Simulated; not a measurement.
# LaCoSi (P4/nmm): equation of state, part 2 of 4

How stiff is LaCoSi (P4/nmm)? Energies and pressures are computed at volumes on both sides of the relaxed cell and fitted.

DFT PBE, scalar-relativistic, plane waves, PAW. Earlier steps stand in the parts before. Spin polarisation is switched off on purpose; where the compound carries moments, volume, stiffness and gap are then not the real material's.

## Step 3: At 1.020 of the relaxed volume

Contents of input.yaml:

```yaml
crystal:
  lattice:
    - [4.0109509267, 0.0, 0.0]
    - [0.0, 4.0109509267, 0.0]
    - [0.0, 0.0, 7.6524138302]
  atoms:
    - { symbol: La, position: [0.0, 0.5, 0.3092016277] }
    - { symbol: La, position: [0.5, 0.0, 0.6907983723] }
    - { symbol: Co, position: [0.0, 0.0, 0.0] }
    - { symbol: Co, position: [0.5, 0.5, 0.0] }
    - { symbol: Si, position: [0.0, 0.5, 0.843283815] }
    - { symbol: Si, position: [0.5, 0.0, 0.156716185] }
basis:
  ecutwfc: 420
  ecutrho_ratio: 4
kpoints:
  mp_grid: { grid: [10, 10, 6] }
hamiltonian:
  xc: pbe
scf:
  occupations: { method: gaussian, width: 0.05 }
output:
  forces: true
  stress: true
  eigenvalues: true
relax:
  f_tol: 0.01
  max_steps: 40
  cell: { stress_tol: 0.1, fix: [volume] }
```

Run with:

```sh
$ dft run input.yaml --threads 1 --pin off --max-ram 2560MiB --backend cpu --events-out ev --progress --plain --runs-dir out
```

Standard output:

```text
Warning: RAYON_NUM_THREADS=1 ignored (pool sized by the plan → 1); use --threads N
Engine: dft, aarch64-unknown-linux-gnu
Pseudopotentials: kind: paw
Pseudopotential: La, paw, valence charge 11, recommended cutoff 420 eV (normal), La.paw
Pseudopotential: Co, paw, valence charge 17, recommended cutoff 420 eV (normal), Co.paw
Pseudopotential: Si, paw, valence charge 4, recommended cutoff 420 eV (normal), Si.paw
Functional definition: PBE
  parameter kappa = 0.804
  parameter beta = 0.06672455060314922
  exchange = pbe_x(kappa = kappa, mu = beta*pi^2/3)
  correlation = pbe_c(beta = beta)
Crystal: 6 atoms, lattice volume = 123.110 Å³
Basis set: ecut = 420 eV, 2417 PW (Γ), exchange–correlation on 54×54×108 points (8 copies of the dense FFT grid, shifted against one another)
Bands: 39, of which v1, the nominal top of the filled ones, is band 32 counted from 1 (31 counted from 0)
Symmetry: 16 space group operations
Space group: P4/nmm (ITA 129), of the structure as read, at distance tolerance 5.0e-5 Å
k-points: 84 of 600
Non-local potential: La, projectors of the file, l = 0: 3, l = 1: 2, l = 2: 2, l = 3: 3
Non-local potential: Co, projectors of the file, l = 0: 3, l = 1: 2, l = 2: 3, l = 3: 1
Non-local potential: Si, projectors of the file, l = 0: 2, l = 1: 2, l = 2: 2
PAW form: soft (Blöchl's): semilocal exchange-correlation on the pseudo side does not see the compensation charge
PAW one-centre angular grid: La, 590 points (default); XC on 64 Gauss nodes
PAW one-centre angular grid: Co, 590 points (default); XC on 64 Gauss nodes
PAW one-centre angular grid: Si, 110 points (default); XC on 64 Gauss nodes
Initial density: superposition of atomic densities (neutral atoms: chi_scale 0, normalization atom), corrected by the library's trained network
Initial wavefunctions: pseudopotential atomic-orbital guess
Functional: x = pbe(κ = 0.804, μ = 0.2195149727645171), c = pbe(β = 0.06672455060314922)
SCF iter   1: F=—  HF=-24028.167453 eV  |F-HF|=—  |Δ(HF+E_count)|=         —  Δρ=4.35e-3  dr2=3.14e-2  ethr=1.77e-3  ⟨swp⟩=7.1  Hψ=14865  notcnv=0
preconditioner: auto → Kerker (q_TF=auto, 2.446 Å⁻¹)  [metal: Δε(μ)=0.004 eV  Ē_g=7.640 eV  σ=0.050 eV  W_gap=0.04  n_scr=36 (ndim 8)  ℏωp=22.2 eV  f_vac=0.000  D(μ)=3.70/eV (n_scr^D=28)]
SCF iter   2: F=—  HF=-24028.168737 eV  |F-HF|=—  |Δ(HF+E_count)|=   1.28e-3  Δρ=2.97e-3  dr2=1.17e-2  ethr=4.91e-5  ⟨swp⟩=2.4  Hψ=6649  notcnv=0  defer=139
SCF iter   3: F=—  HF=-24028.168906 eV  |F-HF|=—  |Δ(HF+E_count)|=   1.69e-4  Δρ=2.16e-3  dr2=4.59e-3  ethr=1.82e-5  ⟨swp⟩=2.0  Hψ=3836  notcnv=0  defer=139
SCF iter   4: F=—  HF=-24028.168673 eV  |F-HF|=—  |Δ(HF+E_count)|=   2.34e-4  Δρ=6.79e-4  dr2=6.31e-4  ethr=7.17e-6  ⟨swp⟩=1.0  Hψ=3120  notcnv=0  defer=139
SCF iter   5: F=—  HF=-24028.168673 eV  |F-HF|=—  |Δ(HF+E_count)|=   1.12e-8  Δρ=1.08e-4  dr2=3.79e-5  ethr=9.86e-7  ⟨swp⟩=2.4  Hψ=4817  notcnv=0  defer=139
SCF iter   6: F=—  HF=-24028.168651 eV  |F-HF|=—  |Δ(HF+E_count)|=   2.15e-5  Δρ=1.42e-4  dr2=1.70e-5  ethr=5.93e-8  ⟨swp⟩=2.3  Hψ=4937  notcnv=0  defer=139
SCF iter   7: F=—  HF=-24028.168650 eV  |F-HF|=—  |Δ(HF+E_count)|=   7.52e-7  Δρ=7.26e-5  dr2=4.45e-6  ethr=2.66e-8  ⟨swp⟩=1.0  Hψ=3131  notcnv=0  defer=139
SCF iter   8: F=—  HF=-24028.168650 eV  |F-HF|=—  |Δ(HF+E_count)|=   4.98e-7  Δρ=1.93e-5  dr2=4.64e-7  ethr=6.95e-9  ⟨swp⟩=2.0  Hψ=4053  notcnv=0  defer=139
SCF iter   9: F=-24028.168650 eV  HF=-24028.168650 eV  |F-HF|=4.71e-8  |Δ(HF+E_count)|=   6.25e-8  Δρ=7.01e-6  dr2=6.95e-8  ethr=1.56e-10  ⟨swp⟩=13.4  Hψ=15992  notcnv=0
SCF 1 converged in 9 iterations: F = -24028.168650 eV  dr2 = 6.95e-8
relax step   1: F+E_penalty+E_count = -24028.16864972 eV  Δ(F+E_penalty+E_count) = +0.000e0 eV  max|allowed force component| = 1.689e-1 eV/Å  Δτ_max = 0.0000 Å  P = -1.896 GPa  Ω = 123.110 Å³  fix = [volume]  reactions: volume -1.896 GPa  (9 SCF iters, dr2 threshold 1.00e-7 eV, accepted)
Initial density: handed on by an earlier stage of this run
Initial wavefunctions: those handed on with the density
iter 1 solved again at ethr=1.01e-3 eV; its pass at ethr=3.10e-3 eV (dr2=6.47e-1 eV) is discarded
SCF iter   1: F=—  HF=-24028.211284 eV  |F-HF|=—  |Δ(HF+E_count)|=         —  Δρ=1.43e-2  dr2=6.51e-1  ethr=1.01e-3  ⟨swp⟩=1.0  Hψ=19400  notcnv=0
preconditioner: auto → Kerker (q_TF=auto, 2.446 Å⁻¹)  [metal: Δε(μ)=0.005 eV  Ē_g=7.757 eV  σ=0.050 eV  W_gap=0.06  n_scr=38 (ndim 8)  ℏωp=22.2 eV  f_vac=0.000  D(μ)=5.82/eV (n_scr^D=54)]
SCF iter   2: F=—  HF=-24028.184780 eV  |F-HF|=—  |Δ(HF+E_count)|=   2.65e-2  Δρ=4.83e-3  dr2=1.67e-1  ethr=1.01e-3  ⟨swp⟩=1.2  Hψ=3304  notcnv=0
SCF iter   3: F=—  HF=-24028.170975 eV  |F-HF|=—  |Δ(HF+E_count)|=   1.38e-2  Δρ=1.23e-3  dr2=1.28e-2  ethr=2.62e-4  ⟨swp⟩=2.9  Hψ=4010  notcnv=0
SCF iter   4: F=—  HF=-24028.169847 eV  |F-HF|=—  |Δ(HF+E_count)|=   1.13e-3  Δρ=7.66e-4  dr2=7.05e-4  ethr=2.00e-5  ⟨swp⟩=2.0  Hψ=5997  notcnv=0  defer=2
SCF iter   5: F=—  HF=-24028.169776 eV  |F-HF|=—  |Δ(HF+E_count)|=   7.07e-5  Δρ=1.90e-4  dr2=1.04e-4  ethr=1.10e-6  ⟨swp⟩=1.7  Hψ=3819  notcnv=0  defer=2
SCF iter   6: F=—  HF=-24028.169755 eV  |F-HF|=—  |Δ(HF+E_count)|=   2.14e-5  Δρ=9.97e-5  dr2=1.58e-5  ethr=1.62e-7  ⟨swp⟩=1.5  Hψ=3561  notcnv=0  defer=2
SCF iter   7: F=—  HF=-24028.169754 eV  |F-HF|=—  |Δ(HF+E_count)|=   1.19e-6  Δρ=3.39e-5  dr2=1.69e-6  ethr=2.46e-8  ⟨swp⟩=2.1  Hψ=5180  notcnv=0  defer=2
SCF iter   8: F=-24028.169754 eV  HF=-24028.169754 eV  |F-HF|=3.88e-8  |Δ(HF+E_count)|=   6.01e-8  Δρ=7.18e-6  dr2=8.13e-8  ethr=9.37e-10  ⟨swp⟩=9.7  Hψ=15634  notcnv=0
SCF 2 converged in 8 iterations: F = -24028.169754 eV  dr2 = 8.13e-8
relax step   2: F+E_penalty+E_count = -24028.16975367 eV  Δ(F+E_penalty+E_count) = -1.104e-3 eV  max|allowed force component| = 2.003e-1 eV/Å  Δτ_max = 0.0600 Å  P = -0.272 GPa  Ω = 123.110 Å³  energy of the carried Pulay correction = +1.922e-17 eV  fix = [volume]  reactions: volume -0.272 GPa  (8 SCF iters, dr2 threshold 6.00e-7 eV, accepted)
iter 1 solved again at ethr=2.29e-4 eV; its pass at ethr=3.10e-3 eV (dr2=1.46e-1 eV) is discarded
SCF iter   1: F=—  HF=-24028.186996 eV  |F-HF|=—  |Δ(HF+E_count)|=         —  Δρ=6.70e-3  dr2=1.51e-1  ethr=2.29e-4  ⟨swp⟩=1.2  Hψ=16129  notcnv=0
preconditioner: auto → Kerker (q_TF=auto, 2.446 Å⁻¹)  [metal: Δε(μ)=0.053 eV  Ē_g=7.659 eV  σ=0.050 eV  W_gap=0.45  n_scr=36 (ndim 8)  ℏωp=22.2 eV  f_vac=0.000  D(μ)=3.07/eV (n_scr^D=16)]
SCF iter   2: F=—  HF=-24028.180384 eV  |F-HF|=—  |Δ(HF+E_count)|=   6.61e-3  Δρ=2.31e-3  dr2=4.08e-2  ethr=2.29e-4  ⟨swp⟩=1.5  Hψ=3340  notcnv=0
SCF iter   3: F=—  HF=-24028.176790 eV  |F-HF|=—  |Δ(HF+E_count)|=   3.59e-3  Δρ=6.71e-4  dr2=3.05e-3  ethr=6.38e-5  ⟨swp⟩=2.2  Hψ=3778  notcnv=0
SCF iter   4: F=—  HF=-24028.176560 eV  |F-HF|=—  |Δ(HF+E_count)|=   2.30e-4  Δρ=3.90e-4  dr2=1.77e-4  ethr=4.76e-6  ⟨swp⟩=2.0  Hψ=4509  notcnv=0
SCF iter   5: F=—  HF=-24028.176506 eV  |F-HF|=—  |Δ(HF+E_count)|=   5.46e-5  Δρ=1.19e-4  dr2=2.52e-5  ethr=2.77e-7  ⟨swp⟩=2.1  Hψ=5350  notcnv=0
SCF iter   6: F=—  HF=-24028.176505 eV  |F-HF|=—  |Δ(HF+E_count)|=   9.11e-7  Δρ=2.08e-5  dr2=1.00e-6  ethr=3.93e-8  ⟨swp⟩=1.0  Hψ=3276  notcnv=0
SCF iter   7: F=-24028.176505 eV  HF=-24028.176505 eV  |F-HF|=2.10e-7  |Δ(HF+E_count)|=   1.36e-7  Δρ=1.54e-5  dr2=2.93e-7  ethr=9.37e-10  ⟨swp⟩=10.0  Hψ=16182  notcnv=0
SCF 3 converged in 7 iterations: F = -24028.176505 eV  dr2 = 2.93e-7
relax step   3: F+E_penalty+E_count = -24028.17650456 eV  Δ(F+E_penalty+E_count) = -6.751e-3 eV  max|allowed force component| = 5.034e-2 eV/Å  Δτ_max = 0.0288 Å  P = -0.942 GPa  Ω = 123.110 Å³  energy of the carried Pulay correction = -4.806e-18 eV  fix = [volume]  reactions: volume -0.942 GPa  (7 SCF iters, dr2 threshold 6.00e-7 eV, accepted)
[... 9 lines left out ...]
relax step   4: F+E_penalty+E_count = -24028.17744519 eV  Δ(F+E_penalty+E_count) = -9.406e-4 eV  max|allowed force component| = 1.536e-2 eV/Å  Δτ_max = 0.0052 Å  P = -0.886 GPa  Ω = 123.110 Å³  energy of the carried Pulay correction = +9.611e-18 eV  fix = [volume]  reactions: volume -0.886 GPa  (6 SCF iters, dr2 threshold 1.58e-7 eV, accepted)
[... 9 lines left out ...]
relax step   5: F+E_penalty+E_count = -24028.17828572 eV  Δ(F+E_penalty+E_count) = -8.405e-4 eV  max|allowed force component| = 2.502e-2 eV/Å  Δτ_max = 0.0085 Å  P = -0.661 GPa  Ω = 123.110 Å³  energy of the carried Pulay correction = -4.806e-18 eV  fix = [volume]  reactions: volume -0.661 GPa  (6 SCF iters, dr2 threshold 9.54e-8 eV, accepted)
[... 10 lines left out ...]
relax step   6: F+E_penalty+E_count = -24028.17842990 eV  Δ(F+E_penalty+E_count) = -1.442e-4 eV  max|allowed force component| = 6.101e-3 eV/Å  Δτ_max = 0.0017 Å  P = -0.594 GPa  Ω = 123.110 Å³  energy of the carried Pulay correction = +1.922e-17 eV  fix = [volume]  reactions: volume -0.594 GPa  (6 SCF iters, dr2 threshold 3.91e-8 eV, accepted)
Initial wavefunctions: pseudopotential atomic-orbital guess (no wavefunctions were taken with the density)
iter 1 solved again at ethr=2.26e-6 eV; its pass at ethr=3.10e-3 eV (dr2=1.44e-3 eV) is discarded
SCF iter   1: F=—  HF=-24028.178460 eV  |F-HF|=—  |Δ(HF+E_count)|=         —  Δρ=1.33e-4  dr2=6.80e-7  ethr=2.26e-6  ⟨swp⟩=3.0  Hψ=24003  notcnv=0
eigensolver tolerance schedule: the retry pair's looser diagonalisation over-reported the residual by 2122.07 of it (diagonalisation noise at an unbounded share of the residual, at the tolerance the schedule requests for it); recorded, not acted on — ethr = c·dr2/N_el stays at c = 1.0e-1
preconditioner: auto → Kerker (q_TF=auto, 2.446 Å⁻¹)  [metal: Δε(μ)=0.001 eV  Ē_g=7.692 eV  σ=0.050 eV  W_gap=0.02  n_scr=38 (ndim 8)  ℏωp=22.2 eV  f_vac=0.000  D(μ)=3.29/eV (n_scr^D=16)]
SCF iter   2: F=—  HF=-24028.178517 eV  |F-HF|=—  |Δ(HF+E_count)|=   5.71e-5  Δρ=6.81e-5  dr2=2.84e-7  ethr=1.06e-9  ⟨swp⟩=3.0  Hψ=7115  notcnv=0
SCF iter   3: F=—  HF=-24028.178553 eV  |F-HF|=—  |Δ(HF+E_count)|=   3.53e-5  Δρ=7.72e-6  dr2=3.12e-8  ethr=4.44e-10  ⟨swp⟩=1.6  Hψ=4462  notcnv=0
SCF iter   4: F=—  HF=-24028.178553 eV  |F-HF|=—  |Δ(HF+E_count)|=   1.46e-7  Δρ=1.70e-6  dr2=1.98e-9  ethr=4.87e-11  ⟨swp⟩=2.3  Hψ=4876  notcnv=0
SCF iter   5: F=—  HF=-24028.178553 eV  |F-HF|=—  |Δ(HF+E_count)|=   4.79e-9  Δρ=5.93e-7  dr2=2.97e-10  ethr=3.09e-12  ⟨swp⟩=2.2  Hψ=5413  notcnv=0
SCF iter   6: F=-24028.178553 eV  HF=-24028.178553 eV  |F-HF|=2.91e-11  |Δ(HF+E_count)|=  8.22e-10  Δρ=7.45e-8  dr2=9.63e-12  ethr=1.00e-12  ⟨swp⟩=8.0  Hψ=13664  notcnv=0
SCF 7 converged in 6 iterations: F = -24028.178553 eV  dr2 = 9.63e-12
relax step   7: F+E_penalty+E_count = -24028.17855273 eV  Δ(F+E_penalty+E_count) = -1.228e-4 eV  max|allowed force component| = 6.035e-3 eV/Å  Δτ_max = 0.0000 Å  P = -0.591 GPa  Ω = 123.110 Å³  fix = [volume]  reactions: volume -0.591 GPa  stress off target by 3.46e-2 GPa on what of the cell is left free  SCF on the basis re-selected at this cell (its energy is not comparable with the rows above)  (6 SCF iters)
basis re-selected at this cell: Δ(F+E_penalty+E_count) = -1.228e-4 eV, ΔP = +0.004 GPa vs the last step (what re-selecting the basis moved, of the pressure what is left beyond the Pulay correction that the steps carried, after the strain that the cell walked since its last selection, with what the two solves' SCF thresholds leave and, on support functions, any second-order correction that the steps lacked; it is no measure of the basis error at this ecutwfc). This SCF's stress stands 3.46e-2 GPa from its target on what of the cell is left free (relax.cell.stress_tol is 1.00e-1 GPa) and its largest allowed force component is 6.04e-3 eV/Å (relax.f_tol is 1.00e-2 eV/Å): within both
SCF converged after 6 iterations
Free energy (F): -24028.178553 eV
Harris-Foulkes:  -24028.178553 eV  (|F-HF|=2.91e-11)
Internal energy: -24028.174446 eV  (E = F + TS)
E sigma→0 (E₀):  -24028.176499 eV
Entropy (-TS):   -0.004107 eV (-0.685 meV/atom)
Fermi energy:    12.246356 eV
--- Per-component energies (eV) ---
  E_band       = -712.390012
  E_kinetic    = 1382.766347
  E_local      = -11811.019666  (includes V_loc(G=0)·N_el)
  E_nonlocal   = 1149.057266
  E_hartree    = 5241.009444
  E_xc         = -711.366963
  E_vxc        = -804.758571  (∫ρ·V_xc dr)
  E_paw        = -14888.736650  (= ΣΔE_a)
  E_vpaw       = -1110.454818  (= ΣTr[D̂ρ^β])
  E_aug_tail   = 0.000210  (compensation charges beyond the density's cutoff)
  E_ewald      = -4389.884434
  E_smearing   = -0.004107  (= −TS)
  E_closure    = -0.000000  (closes the sum)
  Σ components = -24028.178553   (vs F -24028.178553, Δ=0.00e0)
--- Forces (eV/Å), atoms counted from 1 ---
  atom   1  La     0.00000000     0.00000000     0.00026143
  atom   2  La    -0.00000000     0.00000000    -0.00026143
  atom   3  Co     0.00000000     0.00000000     0.00000000
  atom   4  Co    -0.00000000     0.00000000    -0.00000000
  atom   5  Si    -0.00000000     0.00000000    -0.00603506
  atom   6  Si     0.00000000     0.00000000     0.00603506
  max |Σ_I F_I| component: 8.67e-19 eV/Å
--- Stress (GPa, compression-positive) ---
       -0.607949      -0.000000      -0.000000
       -0.000000      -0.607949       0.000000
       -0.000000       0.000000      -0.556073
  P = ⅓ Tr σ = -0.5907 GPa (-5.907 kbar)
--- Band table (eV; the first three rows and the last of 84) ---
  k-point 0: bands = ["-82.6644", "-82.6573", "-46.0324", "-46.0324", "-45.9895", "-45.9895", "-45.8519", "-45.8430", "-20.2599", "-20.2149", "-4.3368", "-3.9402", "-3.8729", "-3.8729", "-3.7725", "-3.7725", "2.6469", "4.5731", "7.8874", "8.7311", "9.1325", "9.1325", "9.3982", "9.9313", "10.0877", "10.0877", "11.2329", "11.2948", "11.4027", "11.4027", "11.9190", "11.9462", "12.0519", "12.4276", "12.8538", "13.8754", "13.8754", "14.0483", "14.1954"]
  k-point 1: bands = ["-82.6644", "-82.6573", "-46.0324", "-46.0324", "-45.9895", "-45.9895", "-45.8519", "-45.8430", "-20.2594", "-20.2155", "-4.3182", "-3.9629", "-3.8729", "-3.8729", "-3.7726", "-3.7726", "2.6836", "4.5524", "7.8708", "8.6172", "9.1285", "9.1285", "9.3983", "9.9585", "10.0882", "10.0882", "11.2438", "11.2891", "11.4207", "11.4207", "11.7350", "11.9190", "12.0953", "12.6501", "13.0924", "13.9001", "13.9001", "14.0274", "14.1894"]
  k-point 2: bands = ["-82.6644", "-82.6573", "-46.0324", "-46.0324", "-45.9895", "-45.9895", "-45.8519", "-45.8430", "-20.2582", "-20.2166", "-4.2714", "-4.0177", "-3.8728", "-3.8728", "-3.7726", "-3.7726", "2.7613", "4.5051", "7.8633", "8.3845", "9.1205", "9.1205", "9.3985", "10.0199", "10.0891", "10.0891", "11.2340", "11.2606", "11.4578", "11.4578", "11.4894", "11.9190", "12.2455", "12.9372", "13.5982", "13.9543", "13.9543", "13.9765", "14.1879"]
  k-point 83: bands = ["-82.6608", "-82.6608", "-46.0374", "-46.0374", "-45.9855", "-45.9855", "-45.8473", "-45.8473", "-20.1660", "-20.1660", "-4.3402", "-4.3402", "-4.1995", "-4.1995", "-3.9734", "-3.9734", "4.4996", "4.4996", "7.3229", "7.3229", "9.5397", "9.5397", "9.8837", "9.8837", "10.3213", "10.3213", "10.4710", "10.4710", "10.9256", "10.9256", "11.0942", "11.0942", "12.3544", "12.3544", "13.3906", "13.3906", "14.1627", "14.1627", "14.2831"]
--- Relaxed structure (6 steps of the walk, 6 accepted, 1 SCFs on fresh bases) ---
  F+E_penalty+E_count = -24028.17855273 eV   max|allowed force component| = 6.035e-3 eV/Å   (the final SCF, on the basis selected at the relaxed cell)
  cell:  # Å, volume = 123.1099 Å³
    - [3.9807422528998524, 1.5528283539928426e-34, 0.0]
    - [1.5528283539928426e-34, 3.9807422528998524, 0.0]
    - [0.0, 0.0, 7.768998324250241]
  atoms:
    - { symbol: La, position: [-1.715443642307063e-36, 0.49999999999999994, 0.3052633543489818] }
    - { symbol: La, position: [0.49999999999999994, -8.596756294021835e-38, 0.6947366456510183] }
    - { symbol: Co, position: [2.071036743559778e-37, -8.59675629402171e-38, -9.445404605160758e-20] }
    - { symbol: Co, position: [0.49999999999999994, 0.49999999999999994, -9.445404605160758e-20] }
    - { symbol: Si, position: [1.0980402357364065e-36, 0.49999999999999994, 0.8466212691268824] }
    - { symbol: Si, position: [0.49999999999999994, 5.470663096195446e-38, 0.15337873087311765] }
```

Wall time 7.7 min (1 thread of Arm Neoverse N1, shared host); peak memory 0.61 GiB.

How the relaxation went:

```csv
step,energy from step 1 (meV/atom),largest force component (eV/Å),pressure (GPa),volume (Å³/atom)
1,0.0,0.169,-1.90,20.518
2,-0.2,0.200,-0.27,20.518
3,-1.3,0.050,-0.94,20.518
4,-1.5,0.015,-0.89,20.518
5,-1.6,0.025,-0.66,20.518
6,-1.6,0.006,-0.59,20.518
7,-1.7,0.006,-0.59,20.518
```

Step 1 is the start. Step 7 repeats the geometry before it on a plane-wave basis chosen anew for the final cell, which leaves the energy as it was. The run keeps the 16 symmetry operations that it found, so it can't reach a distortion that breaks them.

This gives: volume 20.518 Å³/atom, pressure -0.59 GPa, a metal on this mesh.

(Continued in part 3 of 4.)
